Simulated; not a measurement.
# CH3F3SeSi: a spread of methods and bases

Aim: run CH3F3SeSi under a spread of inputs, and see what each costs and gives.

Method: the settings change from run to run; program: unnamed code, Gaussian basis.

### Step 1. The geometry

The structure was relaxed beforehand with PBE0-D4 in a triple-zeta def2 set.

9 atoms, charge 0, spin multiplicity 1.

Atoms are counted from 1 here; the program's logs count them from 0.

Bond lengths: C1–Se2 1.964 Å, C1–H7 1.088 Å, C1–H8 1.087 Å, C1–H9 1.087 Å, Se2–Si3 2.222 Å, Si3–F4 1.578 Å, Si3–F5 1.574 Å, Si3–F6 1.578 Å. Angles: Se2–C1–H7 105.5°, Se2–C1–H8 110.2°, Se2–C1–H9 110.2°, H7–C1–H8 109.8°, H7–C1–H9 109.8°, H8–C1–H9 111.2°, C1–Se2–Si3 95.3°, Se2–Si3–F4 112.8°, Se2–Si3–F5 109.3°, Se2–Si3–F6 112.8°, F4–Si3–F5 108.2°, F4–Si3–F6 105.3°, F5–Si3–F6 108.2°.

As a file:

```xyz
9

C    -0.16004   -1.24748    0.98249
Se    1.40200   -0.43457    0.11200
Si    0.25051    1.15278   -0.93224
F    -0.84221    0.57209   -1.91185
F     1.23890    2.04537   -1.77134
F    -0.53850    2.09104    0.06181
H     0.23210   -2.07901    1.56425
H    -0.85638   -1.61773    0.23429
H    -0.63789   -0.52880    1.64349
```

### Step 2. rPW86-PBE/def2-SVPD

This run has multiplicity 3, restricted open-shell orbitals, finite nuclei, D3(BJ) dispersion, the search for lower states set to full.

The input, in.yaml:

```yaml
crystal:
  periodic: [false, false, false]
  atoms:
    - {symbol: C, position_ang: [-0.160042, -1.247482, 0.982487]}
    - {symbol: Se, position_ang: [1.402002, -0.434566, 0.112005]}
    - {symbol: Si, position_ang: [0.250514, 1.152784, -0.932244]}
    - {symbol: F, position_ang: [-0.842206, 0.572094, -1.911845]}
    - {symbol: F, position_ang: [1.238905, 2.045374, -1.771342]}
    - {symbol: F, position_ang: [-0.538496, 2.091037, 0.061814]}
    - {symbol: H, position_ang: [0.232097, -2.079007, 1.564246]}
    - {symbol: H, position_ang: [-0.856380, -1.617733, 0.234292]}
    - {symbol: H, position_ang: [-0.637894, -0.528801, 1.643486]}
basis:
  gaussian: {orbitals: def2-SVPD, nuclear_model: gaussian}
magnetization: {spin_polarized: false, initial_magnetization: 2}
hamiltonian: {xc: {name: rPW86-PBE}, dispersion: d3bj}
scf: {lower_state_search: full}
output: {forces: true}
```

Started as:

```
> dft run in.yaml --threads 4 --pin off --events-out ev --progress --plain --max-ram 11315MiB
```

The log of the run, shortened:

```text
Functional definition: rPW86-PBE
  name "rPW86-PBE"
  cite "Murray, Lee & Langreth, J. Chem. Theory Comput. 5, 2754 (2009) doi:10.1021/ct900365q"
  cite "Perdew, Burke & Ernzerhof, Phys. Rev. Lett. 77, 3865 (1996) doi:10.1103/PhysRevLett.77.3865"
  parent pbe
[...]
1595 factors; their error is unknown
[...]
mean field -82493.42782958 eV, -3031.5775566834 hartree, gradient 2.7e-5 eV, S^2 2.000000; 14 other end points of the search recorded, 0 dependent functions left out
[...]
reference -82493.42798153 eV, -3031.5775622674 hartree; 43, 41 occupied and 135, 137 virtual orbitals, 1595 factors
Total energy: -82493.64250798 eV, -3031.5854459690 hartree
Atom 0 at    -0.160042    -1.247482     0.982487 Å, force    -1.337576    -1.106483     1.065532 eV/Å
Atom 1 at     1.402002    -0.434566     0.112005 Å, force     3.622292    -0.282873    -0.349026 eV/Å
Atom 2 at     0.250514     1.152784    -0.932244 Å, force    -0.200668    -0.694592     0.567664 eV/Å
Atom 3 at    -0.842206     0.572094    -1.911845 Å, force    -1.508456    -0.902219    -1.874537 eV/Å
Atom 4 at     1.238905     2.045374    -1.771342 Å, force     1.321337     1.212308    -1.135813 eV/Å
Atom 5 at    -0.538496     2.091037     0.061814 Å, force    -0.975564     1.766487     1.590601 eV/Å
Atom 6 at     0.232097    -2.079007     1.564246 Å, force     0.209912    -0.481221     0.338451 eV/Å
Atom 7 at    -0.856380    -1.617733     0.234292 Å, force    -0.633053    -0.093141    -0.538163 eV/Å
Atom 8 at    -0.637894    -0.528801     1.643486 Å, force    -0.498224     0.581734     0.335293 eV/Å
Dipole moment:     0.074458    -0.278713     0.203353 e Å
```

Run time: 73 s. Hardware: 4 threads of Arm Neoverse V2, shared host; peak memory 0.73 GiB.

Largest force 3.650 eV/Å, dipole 1.70 D.

### Step 3. PBEsol/def2-TZVPP

Options: finite nuclei, D4 dispersion.

in.yaml, as its differences from that of step 2:

```diff
@@ -13,6 +13,3 @@
 basis:
-  gaussian: {orbitals: def2-SVPD, nuclear_model: gaussian}
-magnetization: {spin_polarized: false, initial_magnetization: 2}
-hamiltonian: {xc: {name: rPW86-PBE}, dispersion: d3bj}
-scf: {lower_state_search: full}
-output: {forces: true}
+  gaussian: {orbitals: def2-TZVPP, nuclear_model: gaussian}
+hamiltonian: {xc: {name: PBEsol}, dispersion: d4}
```

Launched as before.

The log of the run:

```text
Functional definition: PBEsol
  name "PBEsol"
  cite "Perdew et al., Phys. Rev. Lett. 100, 136406 (2008) doi:10.1103/PhysRevLett.100.136406"
  cite "Perdew, Burke & Ernzerhof, Phys. Rev. Lett. 77, 3865 (1996) doi:10.1103/PhysRevLett.77.3865"
  parent pbesol
  exchange = pbesol_x
  correlation = pbesol_c
1500 factors; their error is unknown
mean field evaluation 1: about -82354.0561 eV, gradient 7.7e1 eV
mean field evaluation 2: about -82329.5247 eV, gradient 1.3e2 eV
mean field evaluation 4: about -82364.5397 eV, gradient 8.2e0 eV
mean field evaluation 8: about -82364.6182 eV, gradient 3.4e-1 eV
mean field evaluation 16: about -82364.6183 eV, gradient 4.7e-5 eV
mean field -82364.61829577 eV, -3026.8438936260 hartree, gradient 4.7e-5 eV, S^2 0.000000; 0 other end points of the search recorded, 0 dependent functions left out
reference -82364.61833287 eV, -3026.8438949896 hartree; 42, 42 occupied and 214, 214 virtual orbitals, 1500 factors
Total energy: -82364.69796723 eV, -3026.8468214984 hartree
```

Run time: 2.1 s. Hardware: 4 threads of Arm Neoverse V2, shared host; peak memory 0.37 GiB.

### Step 4. SPW92/def2-TZVPD

in.yaml, as its differences from that of step 3:

```diff
@@ -13,3 +13,4 @@
 basis:
-  gaussian: {orbitals: def2-TZVPP, nuclear_model: gaussian}
-hamiltonian: {xc: {name: PBEsol}, dispersion: d4}
+  gaussian: {orbitals: def2-TZVPD}
+hamiltonian: {xc: {name: SPW92}}
+output: {forces: true}
```

The command is unchanged.

The log of the run, shortened:

```text
Functional definition: SPW92
  name "SPW92"
  cite "Dirac, Proc. Camb. Phil. Soc. 26, 376 (1930) doi:10.1017/S0305004100016108"
  cite "Slater, Phys. Rev. 81, 385 (1951) doi:10.1103/PhysRev.81.385"
  cite "Perdew & Wang, Phys. Rev. B 45, 13244 (1992) doi:10.1103/PhysRevB.45.13244"
[...]
1616 factors; their error is unknown
[...]
mean field -82288.47843337 eV, -3024.0458052924 hartree, gradient 3.7e-5 eV, S^2 0.000000; 0 other end points of the search recorded, 0 dependent functions left out
[...]
reference -82288.47849943 eV, -3024.0458077199 hartree; 42, 42 occupied and 242, 242 virtual orbitals, 1616 factors
Total energy: -82288.47849943 eV, -3024.0458077199 hartree
Atom 0 at    -0.160042    -1.247482     0.982487 Å, force     0.305511     0.234428    -0.229280 eV/Å
Atom 1 at     1.402002    -0.434566     0.112005 Å, force    -0.167120     0.053216    -0.013686 eV/Å
Atom 2 at     0.250514     1.152784    -0.932244 Å, force     0.100373    -0.175035     0.120101 eV/Å
Atom 3 at    -0.842206     0.572094    -1.911845 Å, force    -0.024761     0.001411    -0.005069 eV/Å
Atom 4 at     1.238905     2.045374    -1.771342 Å, force     0.008481     0.000473    -0.001972 eV/Å
Atom 5 at    -0.538496     2.091037     0.061814 Å, force    -0.022113     0.007262     0.004368 eV/Å
Atom 6 at     0.232097    -2.079007     1.564246 Å, force     0.137805    -0.244047     0.167254 eV/Å
Atom 7 at    -0.856380    -1.617733     0.234292 Å, force    -0.203631    -0.110530    -0.242812 eV/Å
Atom 8 at    -0.637894    -0.528801     1.643486 Å, force    -0.134545     0.232822     0.201097 eV/Å
Dipole moment:    -0.079644    -0.405899     0.325400 e Å
```

Wall time 2.6 s (4 threads of Arm Neoverse V2, shared host); peak memory 0.48 GiB.

Largest force 0.448 eV/Å, dipole 2.53 D.

### Step 5. B2PLYP/def2-mTZVPP

Options: atoms shaken by 0.08 Å.

The input, in.yaml:

```yaml
crystal:
  periodic: [false, false, false]
  atoms:
    - {symbol: C, position_ang: [-0.090972, -1.330234, 1.174895]}
    - {symbol: Se, position_ang: [1.440596, -0.377835, 0.155625]}
    - {symbol: Si, position_ang: [0.295845, 1.127463, -0.925692]}
    - {symbol: F, position_ang: [-0.629395, 0.496574, -1.856336]}
    - {symbol: F, position_ang: [1.134627, 2.041728, -1.733800]}
    - {symbol: F, position_ang: [-0.440109, 2.078004, 0.075066]}
    - {symbol: H, position_ang: [0.119447, -1.993656, 1.669759]}
    - {symbol: H, position_ang: [-0.725824, -1.469236, 0.267560]}
    - {symbol: H, position_ang: [-0.741355, -0.515566, 1.596692]}
basis:
  gaussian: {orbitals: def2-mTZVPP}
hamiltonian: {xc: {name: B2PLYP}}
output: {forces: true}
```

Launched as before.

The log of the run, shortened:

```text
Functional definition: B2PLYP
  name "B2PLYP"
  cite "Grimme, J. Chem. Phys. 124, 034108 (2006) doi:10.1063/1.2148954"
  cite "Becke, Phys. Rev. A 38, 3098 (1988) doi:10.1103/PhysRevA.38.3098"
  cite "Lee, Yang & Parr, Phys. Rev. B 37, 785 (1988) doi:10.1103/PhysRevB.37.785"
[...]
1520 factors; integrals over basis functions are off by at most 1.1e-3 eV
[...]
mean field -82441.31798155 eV, -3029.6625550896 hartree, gradient 5.6e-6 eV, S^2 0.000000; 0 other end points of the search recorded, 0 dependent functions left out
18 core orbitals not correlated: weight in the atoms' cores, before any rotation towards them, 1.000 or more for the frozen orbitals, at most 0.000 for the correlated occupied ones
reference -82441.31812884 eV, -3029.6625605025 hartree; 24, 24 occupied and 127, 127 virtual orbitals, 1520 factors
second order -35.79460958 eV of doubles, -0.00000000 eV of singles
[...]
Total energy: -82450.98267343 eV, -3030.0177259652 hartree
Atom 0 at    -0.090972    -1.330234     1.174895 Å, force    -6.266568    15.653435   -11.940565 eV/Å
Atom 1 at     1.440596    -0.377835     0.155625 Å, force     1.068023    -1.375684     1.500722 eV/Å
Atom 2 at     0.295845     1.127463    -0.925692 Å, force     1.496508     0.071069     5.909758 eV/Å
Atom 3 at    -0.629395     0.496574    -1.856336 Å, force    -4.992982    -2.990319    -4.300180 eV/Å
Atom 4 at     1.134627     2.041728    -1.733800 Å, force     3.507537     3.079517    -2.837808 eV/Å
Atom 5 at    -0.440109     2.078004     0.075066 Å, force    -1.030897     0.521736     0.761863 eV/Å
Atom 6 at     0.119447    -1.993656     1.669759 Å, force     4.430701   -12.700594     9.291127 eV/Å
Atom 7 at    -0.725824    -1.469236     0.267560 Å, force     0.530980    -1.373861     0.947282 eV/Å
Atom 8 at    -0.741355    -0.515566     1.596692 Å, force     1.256699    -0.885298     0.667800 eV/Å
Dipole moment:    -0.206764    -0.350257     0.182232 e Å
```

It took 11 s on 4 threads of Arm Neoverse V2, shared host; peak memory 0.62 GiB.

Largest force 20.661 eV/Å, dipole 2.14 D.

### Step 6. wB97/STO-3G

This run has multiplicity 3.

The input, in.yaml:

```yaml
crystal:
  periodic: [false, false, false]
  atoms:
    - {symbol: C, position_ang: [-0.160042, -1.247482, 0.982487]}
    - {symbol: Se, position_ang: [1.402002, -0.434566, 0.112005]}
    - {symbol: Si, position_ang: [0.250514, 1.152784, -0.932244]}
    - {symbol: F, position_ang: [-0.842206, 0.572094, -1.911845]}
    - {symbol: F, position_ang: [1.238905, 2.045374, -1.771342]}
    - {symbol: F, position_ang: [-0.538496, 2.091037, 0.061814]}
    - {symbol: H, position_ang: [0.232097, -2.079007, 1.564246]}
    - {symbol: H, position_ang: [-0.856380, -1.617733, 0.234292]}
    - {symbol: H, position_ang: [-0.637894, -0.528801, 1.643486]}
basis:
  gaussian: {orbitals: STO-3G}
magnetization: {spin_polarized: true, initial_magnetization: 2}
hamiltonian: {xc: {name: wB97}}
output: {forces: true}
```

Launched as before.

The log of the run, shortened:

```text
Functional definition: wB97
  name "wB97"
  cite "Chai & Head-Gordon, J. Chem. Phys. 128, 084106 (2008) doi:10.1063/1.2834918"
  cite "Becke, J. Chem. Phys. 107, 8554 (1997) doi:10.1063/1.475007"
[...]
  # The coefficients of nought are those of the uniform gas.
[...]
      + integral(e_c_pw_opposite_spin*poly(b97_u_opposite, 1, cos1, cos2, cos3, cos4))
602 factors; integrals over basis functions are off by at most 2.3e-5 eV
223 factors; integrals over basis functions are off by at most 2.6e-6 eV
[...]
mean field -81513.60375084 eV, -2995.5696859384 hartree, gradient 3.9e-5 eV, S^2 2.006613; 4 other end points of the search recorded, 0 dependent functions left out
[...]
reference -81513.60374586 eV, -2995.5696857554 hartree; 43, 41 occupied and 7, 9 virtual orbitals, 602 factors
Total energy: -81513.60374586 eV, -2995.5696857554 hartree
Atom 0 at    -0.160042    -1.247482     0.982487 Å, force    -4.754176    -1.828949     2.154173 eV/Å
Atom 1 at     1.402002    -0.434566     0.112005 Å, force     8.746161     0.104965    -1.446590 eV/Å
Atom 2 at     0.250514     1.152784    -0.932244 Å, force    -1.618279    -0.513930     0.650625 eV/Å
Atom 3 at    -0.842206     0.572094    -1.911845 Å, force    -1.532428    -0.640617    -1.925362 eV/Å
Atom 4 at     1.238905     2.045374    -1.771342 Å, force     1.309866     1.128061    -1.070050 eV/Å
Atom 5 at    -0.538496     2.091037     0.061814 Å, force    -1.027126     1.887376     1.357772 eV/Å
Atom 6 at     0.232097    -2.079007     1.564246 Å, force    -0.088761    -0.122473     0.107970 eV/Å
Atom 7 at    -0.856380    -1.617733     0.234292 Å, force    -0.536173    -0.102250    -0.037417 eV/Å
Atom 8 at    -0.637894    -0.528801     1.643486 Å, force    -0.499085     0.087817     0.208881 eV/Å
Dipole moment:     0.073110     0.063658    -0.060519 e Å
```

It took 3.3 s on 4 threads of Arm Neoverse V2, shared host; peak memory 0.26 GiB.

Largest force 8.866 eV/Å, dipole 0.55 D, ⟨S²⟩ 2.007.

(Continued in part 2 of 2.)
